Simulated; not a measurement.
**BGeH (singlet): wave-function methods side by side at distance B2–H3 = 2.568 Å, cc-pVDZ**

Aim: climb from Hartree-Fock through coupled cluster and multireference methods for BGeH (singlet) at one geometry and basis, and see what each rung misses.

Method: cc-pVDZ, core rule «outside noble gas», up to 15 orbitals frozen; program: unnamed code, Gaussian basis.

Plan: UHF; CCSD(T) on RHF; CCSD(T) on UHF; BCCD(T) on RHF; CISD; CCSDT(Q) on RHF; CCSDT(Q) on UHF; CASSCF and MRCISD+Q, 2 electrons in 2 orbitals; CASSCF and NEVPT2, 2 electrons in 2 orbitals; CASSCF and MRCISD+Q, 8 electrons in 9 orbitals; CASSCF and NEVPT2, 8 electrons in 9 orbitals.

16 further runs of the same task are left out: 12 that didn't finish, 4 set aside as unsound or not needed.

### Step 1. The geometry

The geometry derives from a PBE0/def2-TZVP stationary point (not a proven minimum). One bond is set to the value named and the two fragments are kept rigid. No spin-orbit coupling is included. The filled d shell of Ge may be among the frozen orbitals whatever the setting's name suggests; the logs give the count.

3 atoms, charge 0, spin multiplicity 1.

Atoms are counted from 1 here; the program's logs count them from 0.

Bond lengths: Ge1–B2 1.963 Å.

In the tables R marks a restricted determinant and U an unrestricted one; 'valence' is the active space of 8 electrons in 9 orbitals; 'pair' is the active space of 2 electrons in 2 orbitals; energies count from the table's Hartree-Fock row.

### Step 2. UHF

The input, in.yaml:

```yaml
crystal:
  periodic: [false, false, false]
  atoms:
    - {symbol: Ge, position_ang: [0.000000, 0.000000, -2.164540]}
    - {symbol: B, position_ang: [0.000000, 0.000000, -0.201730]}
    - {symbol: H, position_ang: [0.000000, 0.000000, 2.366270]}
basis:
  gaussian: {orbitals: cc-pVDZ}
magnetization: {spin_polarized: true, initial_magnetization: 0}
hamiltonian: {xc: hf}
output: {orbitals: {seedname: orbitals}}
```

Launch:

```sh
dft run in.yaml --threads 1 --pin off --events-out ev --progress --plain --max-ram 2393MiB
```

The log of the run:

```text
Functional definition: HF
  name "HF"
  cite "Fock, Z. Phys. 61, 126 (1930) doi:10.1007/BF01340294"
  parent pbe
  exchange = exact_x
  correlation = 0
504 factors; integrals over basis functions are off by at most 1.0e-3 eV
mean field evaluation 1: about -57149.8537 eV, gradient 9.1e0 eV
mean field evaluation 2: about -57149.8647 eV, gradient 9.1e0 eV
mean field evaluation 4: about -57151.5664 eV, gradient 1.7e0 eV
mean field evaluation 8: about -57151.6601 eV, gradient 3.1e-1 eV
mean field evaluation 16: about -57152.0558 eV, gradient 2.4e0 eV
mean field evaluation 32: about -57154.2184 eV, gradient 4.3e-2 eV
mean field evaluation 64: about -57152.9658 eV, gradient 1.2e-5 eV
mean field evaluation 96: about -57153.8507 eV, gradient 1.8e0 eV
mean field evaluation 128: about -57148.4557 eV, gradient 1.6e1 eV
mean field evaluation 160: about -57150.3197 eV, gradient 8.5e0 eV
mean field evaluation 192: about -57152.4068 eV, gradient 8.5e-1 eV
mean field evaluation 224: about -57153.9760 eV, gradient 2.6e0 eV
mean field evaluation 256: about -57153.1455 eV, gradient 2.4e0 eV
mean field evaluation 288: about -57153.1352 eV, gradient 4.1e0 eV
mean field evaluation 320: about -57153.4044 eV, gradient 7.4e-1 eV
mean field evaluation 352: about -57153.8441 eV, gradient 7.4e-1 eV
mean field evaluation 384: about -57152.9035 eV, gradient 3.7e0 eV
mean field evaluation 416: about -57154.1916 eV, gradient 1.9e-1 eV
mean field -57154.21841991 eV, -2100.3787864110 hartree, gradient 3.1e-5 eV, S^2 1.902443; 8 other end points of the search recorded, 0 dependent functions left out
reference -57154.21841991 eV, -2100.3787864110 hartree; 19, 19 occupied and 27, 27 virtual orbitals, 504 factors
Total energy: -57154.21841991 eV, -2100.3787864110 hartree
```

Run time: 2.4 s. Hardware: 1 thread of Intel Xeon 6975P-C, shared host.

From the report: ⟨S²⟩ of the determinant 1.902 (pure singlet: 0.00). The determinant is far from a pure spin state, so its energy mixes those of several spin states (harmless only where they are near-degenerate, as at dissociation).

The unrestricted solution breaks the spin symmetry, so the restricted determinant is unstable here.

### Step 3. CCSD(T) on RHF

Edit in.yaml of step 2 so:

```diff
@@ -8,4 +8,3 @@
   gaussian: {orbitals: cc-pVDZ}
-magnetization: {spin_polarized: true, initial_magnetization: 0}
-hamiltonian: {xc: hf}
-output: {orbitals: {seedname: orbitals}}
+magnetization: {spin_polarized: false}
+correlation: {method: ccsd_t, electrons: outside_noble_gas}
```

The command is unchanged.

The log of the run, shortened:

```text
Functional definition: HF
  name "HF"
  cite "Fock, Z. Phys. 61, 126 (1930) doi:10.1007/BF01340294"
  parent pbe
[...]
504 factors; integrals over basis functions are off by at most 1.0e-3 eV
[...]
mean field -57151.66506125 eV, -2100.2849522112 hartree, gradient 2.1e-6 eV, S^2 0.000000; 7 other end points of the search recorded, 0 dependent functions left out; unrestricted orbitals would lower it
determinant -57151.66506125 eV, -2100.2849522112 hartree, with singles and doubles -57157.54810871 eV, -2100.5011502176 hartree
determinant -57146.24014499 eV, -2100.0855902156 hartree, with singles and doubles -57153.40132662 eV, -2100.3487587865 hartree
[...]
unrestricted determinant -57154.21841990 eV, -2100.3787864107 hartree, S^2 1.9024
15 core orbitals not correlated: weight in the atoms' cores, before any rotation towards them, 1.000 or more for the frozen orbitals, at most 0.000 for the correlated occupied ones
reference -57151.66506125 eV, -2100.2849522112 hartree; 4, 4 occupied and 27, 27 virtual orbitals, 504 factors
second order -4.43209280 eV of doubles, -0.00000000 eV of singles
cycle   1  -5.11604664 eV  change   -7.0e-1 eV  update   1.4e-1
[...]
cycle  16  -5.88918932 eV  change   -2.1e-6 eV  update   3.1e-6
perturbative correction -0.41548172 eV, -0.0152686717 hartree
WARN: these amplitudes may be one of several solutions (largest doubles amplitude 0.37, level shift 0.06 eV)
Total energy: -57157.96973229 eV, -2100.5166445984 hartree
```

Run time: 3.6 s. Hardware: 1 thread of Intel Xeon 6975P-C, shared host.

From the report: correlation -6.3047 eV; T1 0.036; largest double amplitude 0.37. The report flags that the cluster equations may have other roots.

### Step 4. CCSD(T) on UHF

Edit in.yaml of step 3 so:

```diff
@@ -8,3 +8,3 @@
   gaussian: {orbitals: cc-pVDZ}
-magnetization: {spin_polarized: false}
+magnetization: {spin_polarized: true, initial_magnetization: 0}
 correlation: {method: ccsd_t, electrons: outside_noble_gas}
```

The command is unchanged.

The log of the run, shortened:

```text
Functional definition: HF
  name "HF"
  cite "Fock, Z. Phys. 61, 126 (1930) doi:10.1007/BF01340294"
  parent pbe
[...]
504 factors; integrals over basis functions are off by at most 1.0e-3 eV
[...]
mean field -57154.21841991 eV, -2100.3787864110 hartree, gradient 1.7e-6 eV, S^2 1.902443; 26 other end points of the search recorded, 0 dependent functions left out
determinant -57154.21841991 eV, -2100.3787864110 hartree, with singles and doubles -57157.96964361 eV, -2100.5166413395 hartree
determinant -57153.86908141 eV, -2100.3659484581 hartree, with singles and doubles -57157.46873624 eV, -2100.4982333329 hartree
determinant -57153.55201041 eV, -2100.3542963137 hartree, with singles and doubles -57157.45026001 eV, -2100.4975543439 hartree
determinant -57153.16566525 eV, -2100.3400983910 hartree, with singles and doubles -57157.12206843 eV, -2100.4854935258 hartree
[...]
determinant -57153.55201041 eV, -2100.3542963137 hartree, with singles and doubles -57157.52516320 eV, -2100.5003069856 hartree
determinant -57151.66506125 eV, -2100.2849522111 hartree, with singles and doubles -57157.55424788 eV, -2100.5013758278 hartree
15 core orbitals not correlated: weight in the atoms' cores, before any rotation towards them, 0.999 or more for the frozen orbitals, at most 0.000 for the correlated occupied ones
reference -57154.21841991 eV, -2100.3787864110 hartree; 4, 4 occupied and 27, 27 virtual orbitals, 504 factors
second order -2.76341750 eV of doubles, -0.00000000 eV of singles
cycle   1  -3.83303718 eV  change   -4.8e-6 eV  update   5.5e-6
[...]
cycle   4  -3.83305154 eV  change   -6.4e-7 eV  update   1.9e-6
perturbative correction -0.27824745 eV, -0.0102254051 hartree
WARN: the results are in doubt because among natural orbitals full CI differs from the method by +0.578 eV
Total energy: -57158.32971890 eV, -2100.5298738620 hartree
In doubt: among natural orbitals full CI differs from the method by +0.578 eV
```

Wall time 16 s (1 thread of Intel Xeon 6975P-C, shared host).

From the report: ⟨S²⟩ of the determinant 1.902 (pure singlet: 0.00); correlation -4.1113 eV; T1 0.067; largest double amplitude 0.19. The determinant is far from a pure spin state, so its energy mixes those of several spin states (harmless only where they are near-degenerate, as at dissociation). The program marks this result as in doubt; its last lines say why.

### Step 5. BCCD(T) on RHF

Edit in.yaml of step 4 so:

```diff
@@ -8,3 +8,3 @@
   gaussian: {orbitals: cc-pVDZ}
-magnetization: {spin_polarized: true, initial_magnetization: 0}
-correlation: {method: ccsd_t, electrons: outside_noble_gas}
+magnetization: {spin_polarized: false}
+correlation: {method: bccd_t, electrons: outside_noble_gas}
```

Launched as before.

The log of the run, shortened:

```text
Functional definition: HF
  name "HF"
  cite "Fock, Z. Phys. 61, 126 (1930) doi:10.1007/BF01340294"
  parent pbe
[...]
504 factors; integrals over basis functions are off by at most 1.0e-3 eV
[...]
mean field -57151.66506125 eV, -2100.2849522112 hartree, gradient 2.1e-6 eV, S^2 0.000000; 7 other end points of the search recorded, 0 dependent functions left out; unrestricted orbitals would lower it
determinant -57151.66506125 eV, -2100.2849522112 hartree, with singles and doubles -57157.54810871 eV, -2100.5011502176 hartree
determinant -57146.24014499 eV, -2100.0855902156 hartree, with singles and doubles -57153.40132662 eV, -2100.3487587865 hartree
[...]
unrestricted determinant -57154.21841990 eV, -2100.3787864107 hartree, S^2 1.9024
15 core orbitals not correlated: weight in the atoms' cores, before any rotation towards them, 1.000 or more for the frozen orbitals, at most 0.000 for the correlated occupied ones
reference -57151.66506125 eV, -2100.2849522112 hartree; 4, 4 occupied and 27, 27 virtual orbitals, 504 factors
second order -4.43209280 eV of doubles, -0.00000000 eV of singles
cycle   1  -5.14436991 eV  change   -7.3e-1 eV  update   1.4e-1
[...]
cycle  18  -5.86656746 eV  change    3.5e-6 eV  update   1.2e-6
perturbative correction -0.43612490 eV, -0.0160272945 hartree
WARN: these amplitudes may be one of several solutions (largest doubles amplitude 0.36, level shift 0.06 eV)
Total energy: -57157.96775362 eV, -2100.5165718834 hartree
```

Run time: 3.7 s. Hardware: 1 thread of Intel Xeon 6975P-C, shared host.

From the report: correlation -6.3027 eV; largest double amplitude 0.36. The report flags that the cluster equations may have other roots.

### Step 6. CISD

Edit in.yaml of step 5 so:

```diff
@@ -8,3 +8,2 @@
   gaussian: {orbitals: cc-pVDZ}
-magnetization: {spin_polarized: false}
-correlation: {method: bccd_t, electrons: outside_noble_gas}
+correlation: {active_space: {ras: {orbitals: [4, 0, 27], electrons: 8, max_holes: 2, max_particles: 2}, fixed_orbitals: true}}
```

The command is unchanged.

The log of the run:

```text
Functional definition: HF
  name "HF"
  cite "Fock, Z. Phys. 61, 126 (1930) doi:10.1007/BF01340294"
  parent pbe
  exchange = exact_x
  correlation = 0
504 factors; integrals over basis functions are off by at most 1.0e-3 eV
mean field evaluation 1: about -57149.8537 eV, gradient 1.3e1 eV
mean field evaluation 2: about -57149.8647 eV, gradient 1.3e1 eV
mean field evaluation 4: about -57151.5664 eV, gradient 2.4e0 eV
mean field evaluation 8: about -57151.6639 eV, gradient 2.5e-1 eV
mean field evaluation 16: about -57151.1092 eV, gradient 8.9e0 eV
mean field evaluation 32: about -57151.6651 eV, gradient 2.4e-6 eV
mean field evaluation 64: about -57151.1092 eV, gradient 8.9e0 eV
mean field -57151.66506125 eV, -2100.2849522112 hartree, gradient 2.1e-6 eV, S^2 0.000000; 7 other end points of the search recorded, 0 dependent functions left out
reference -57151.66506125 eV, -2100.2849522112 hartree; 19, 19 occupied and 27, 27 virtual orbitals, 504 factors
state -57156.80652453 eV, -2100.4738975014 hartree
Total energy: -57156.80652453 eV, -2100.4738975014 hartree
```

It took 1.1 s on 1 thread of Intel Xeon 6975P-C, shared host.

From the report: 4,581 determinants.

### Step 7. CCSDT(Q) on RHF

Edit in.yaml of step 6 so:

```diff
@@ -8,2 +8,3 @@
   gaussian: {orbitals: cc-pVDZ}
-correlation: {active_space: {ras: {orbitals: [4, 0, 27], electrons: 8, max_holes: 2, max_particles: 2}, fixed_orbitals: true}}
+magnetization: {spin_polarized: false}
+correlation: {method: ccsdt_q, electrons: outside_noble_gas}
```

The command is unchanged.

The log of the run, shortened:

```text
Functional definition: HF
  name "HF"
  cite "Fock, Z. Phys. 61, 126 (1930) doi:10.1007/BF01340294"
  parent pbe
[...]
855 factors; integrals over basis functions are off by at most 2.7e-7 eV
[...]
mean field -57151.66510042 eV, -2100.2849536505 hartree, gradient 2.1e-6 eV, S^2 0.000000; 6 other end points of the search recorded, 0 dependent functions left out; unrestricted orbitals would lower it
[...]
determinant -57151.66510042 eV, -2100.2849536505 hartree, with singles and doubles -57157.54814665 eV, -2100.5011516116 hartree
determinant -57146.24019743 eV, -2100.0855921427 hartree, with singles and doubles -57153.40137843 eV, -2100.3487606903 hartree
[...]
unrestricted determinant -57154.21846619 eV, -2100.3787881118 hartree, S^2 1.9024
15 core orbitals not correlated: weight in the atoms' cores, before any rotation towards them, 1.000 or more for the frozen orbitals, at most 0.000 for the correlated occupied ones
reference -57151.66510042 eV, -2100.2849536505 hartree; 4, 4 occupied and 27, 27 virtual orbitals, 855 factors
second order -4.43213349 eV of doubles, -0.00000000 eV of singles
cycle   1  -5.11605499 eV  change   -7.0e-1 eV  update   1.5e-1
[...]
cycle  28  -6.39724956 eV  change   -7.8e-8 eV  update   2.9e-7
perturbative correction -0.08308535 eV, -0.0030533304 hartree
WARN: these amplitudes may be one of several solutions (largest doubles amplitude 0.54, level shift 0.06 eV)
Total energy: -57158.14543533 eV, -2100.5231015659 hartree
```

It took 6 s on 1 thread of Intel Xeon 6975P-C, shared host.

From the report: correlation -6.4803 eV; T1 0.037; largest double amplitude 0.54. The report flags that the cluster equations may have other roots.

### Step 8. CCSDT(Q) on UHF

Edit in.yaml of step 7 so:

```diff
@@ -8,3 +8,3 @@
   gaussian: {orbitals: cc-pVDZ}
-magnetization: {spin_polarized: false}
+magnetization: {spin_polarized: true, initial_magnetization: 0}
 correlation: {method: ccsdt_q, electrons: outside_noble_gas}
```

Same command.

The log of the run, shortened:

```text
Functional definition: HF
  name "HF"
  cite "Fock, Z. Phys. 61, 126 (1930) doi:10.1007/BF01340294"
  parent pbe
[...]
855 factors; integrals over basis functions are off by at most 2.7e-7 eV
[...]
mean field -57154.21846619 eV, -2100.3787881119 hartree, gradient 1.7e-6 eV, S^2 1.902443; 26 other end points of the search recorded, 0 dependent functions left out
determinant -57154.21846619 eV, -2100.3787881119 hartree, with singles and doubles -57157.96969411 eV, -2100.5166431953 hartree
determinant -57153.86913694 eV, -2100.3659504986 hartree, with singles and doubles -57157.46879001 eV, -2100.4982353092 hartree
determinant -57153.55205191 eV, -2100.3542978387 hartree, with singles and doubles -57157.45030793 eV, -2100.4975561050 hartree
determinant -57153.16571310 eV, -2100.3401001495 hartree, with singles and doubles -57157.12211782 eV, -2100.4854953410 hartree
[...]
determinant -57153.55205191 eV, -2100.3542978387 hartree, with singles and doubles -57157.52521154 eV, -2100.5003087619 hartree
determinant -57151.66510042 eV, -2100.2849536505 hartree, with singles and doubles -57157.55428871 eV, -2100.5013773284 hartree
15 core orbitals not correlated: weight in the atoms' cores, before any rotation towards them, 0.999 or more for the frozen orbitals, at most 0.000 for the correlated occupied ones
reference -57154.21846619 eV, -2100.3787881119 hartree; 4, 4 occupied and 27, 27 virtual orbitals, 855 factors
second order -2.76342504 eV of doubles, -0.00000000 eV of singles
cycle   1  -3.29733131 eV  change   -5.3e-1 eV  update   9.4e-2
[...]
cycle  12  -4.51425583 eV  change    1.2e-7 eV  update   4.7e-8
perturbative correction -0.18705886 eV, -0.0068742863 hartree
WARN: the results are in doubt because among natural orbitals full CI differs from the method by +0.871 eV
Total energy: -57158.91978088 eV, -2100.5515582400 hartree
In doubt: among natural orbitals full CI differs from the method by +0.871 eV
```

Run time: 41 s. Hardware: 1 thread of Intel Xeon 6975P-C, shared host; peak memory 0.28 GiB.

From the report: ⟨S²⟩ of the determinant 1.902 (pure singlet: 0.00); correlation -4.7013 eV; T1 0.112; largest double amplitude 0.80. The determinant is far from a pure spin state, so its energy mixes those of several spin states (harmless only where they are near-degenerate, as at dissociation). Mind the lines of doubt at the end of the log.

### Step 9. CASSCF and MRCISD+Q, 2 electrons in 2 orbitals

Edit in.yaml of step 8 so:

```diff
@@ -8,3 +8,2 @@
   gaussian: {orbitals: cc-pVDZ}
-magnetization: {spin_polarized: true, initial_magnetization: 0}
-correlation: {method: ccsdt_q, electrons: outside_noble_gas}
+correlation: {method: fic_mrcisd_q, electrons: outside_noble_gas, active_space: {window: {electrons: 2, orbitals: 2}}}
```

Launched as before.

The log of the run, shortened:

```text
Functional definition: HF
  name "HF"
  cite "Fock, Z. Phys. 61, 126 (1930) doi:10.1007/BF01340294"
  parent pbe
[...]
504 factors; integrals over basis functions are off by at most 1.0e-3 eV
[...]
mean field -57151.66506125 eV, -2100.2849522112 hartree, gradient 2.1e-6 eV, S^2 0.000000; 7 other end points of the search recorded, 0 dependent functions left out; unrestricted orbitals would lower it
reference -57151.66506125 eV, -2100.2849522112 hartree; 19, 19 occupied and 27, 27 virtual orbitals, 504 factors
state -57153.60327270 eV, -2100.3561801680 hartree
contracted CI cycle   1: correlation 0.00000000 eV, 0.0000000000 hartree, residual 1.20e1 eV
contracted CI cycle   2: correlation -3.63458347 eV, -0.1335684791 hartree, residual 2.44e0 eV
contracted CI cycle   3: correlation -3.82732078 eV, -0.1406514444 hartree, residual 9.33e-1 eV
contracted CI cycle   4: correlation -3.85465379 eV, -0.1416559141 hartree, residual 3.47e-1 eV
[...]
contracted CI cycle   8: correlation -4.95796405 eV, -0.1822018181 hartree, residual 1.68e-2 eV
contracted CI cycle   9: correlation -4.95797445 eV, -0.1822022003 hartree, residual 5.79e-3 eV
contracted CI cycle  10: correlation -4.95797561 eV, -0.1822022430 hartree, residual 2.09e-3 eV
contracted CI cycle  11: correlation -4.95797577 eV, -0.1822022491 hartree, residual 9.73e-4 eV
contracted CI cycle  12: correlation -4.95797581 eV, -0.1822022503 hartree, residual 4.42e-4 eV
state -57152.04547632 eV, -2100.2989322070 hartree; corrected -57158.17107898 eV, -2100.5240439526 hartree
state -57152.04547632 eV, -2100.2989322070 hartree; corrected -57158.17107898 eV, -2100.5240439526 hartree
the orbitals are reached from a further start. From the first start the search ends at -57153.60326162 eV, -2100.3561797609 hartree
WARN: the results are in doubt because another end's mean lies 1.558 eV lower, and its corrected mean 0.153 eV higher
Total energy: -57158.17107898 eV, -2100.5240439526 hartree
In doubt: another end's mean lies 1.558 eV lower, and its corrected mean 0.153 eV higher
```

It took 2.5 s on 1 thread of Intel Xeon 6975P-C, shared host.

From the report: 4 determinants; active occupations 1.00, 1.00. Mind the lines of doubt at the end of the log.

### Step 10. CASSCF and NEVPT2, 2 electrons in 2 orbitals

Edit in.yaml of step 9 so:

```diff
@@ -8,2 +8,2 @@
   gaussian: {orbitals: cc-pVDZ}
-correlation: {method: fic_mrcisd_q, electrons: outside_noble_gas, active_space: {window: {electrons: 2, orbitals: 2}}}
+correlation: {method: sc_nevpt2, electrons: outside_noble_gas, active_space: {window: {electrons: 2, orbitals: 2}}}
```

Same command.

The log of the run, shortened:

```text
Functional definition: HF
  name "HF"
  cite "Fock, Z. Phys. 61, 126 (1930) doi:10.1007/BF01340294"
  parent pbe
[...]
504 factors; integrals over basis functions are off by at most 1.0e-3 eV
[...]
mean field -57151.66506125 eV, -2100.2849522112 hartree, gradient 2.1e-6 eV, S^2 0.000000; 7 other end points of the search recorded, 0 dependent functions left out; unrestricted orbitals would lower it
reference -57151.66506125 eV, -2100.2849522112 hartree; 19, 19 occupied and 27, 27 virtual orbitals, 504 factors
state -57153.60327270 eV, -2100.3561801680 hartree
state -57153.60327270 eV, -2100.3561801680 hartree; corrected -57156.84021029 eV, -2100.4751354304 hartree
state -57152.04547632 eV, -2100.2989322070 hartree
state -57152.04547632 eV, -2100.2989322070 hartree; corrected -57156.20665822 eV, -2100.4518528213 hartree
state -57153.60327270 eV, -2100.3561801680 hartree; corrected -57156.84021029 eV, -2100.4751354304 hartree
Total energy: -57156.84021029 eV, -2100.4751354304 hartree
```

Run time: 2.4 s. Hardware: 1 thread of Intel Xeon 6975P-C, shared host.

From the report: 4 determinants; active occupations 1.61, 0.39.

(Continued in part 2 of 2.)
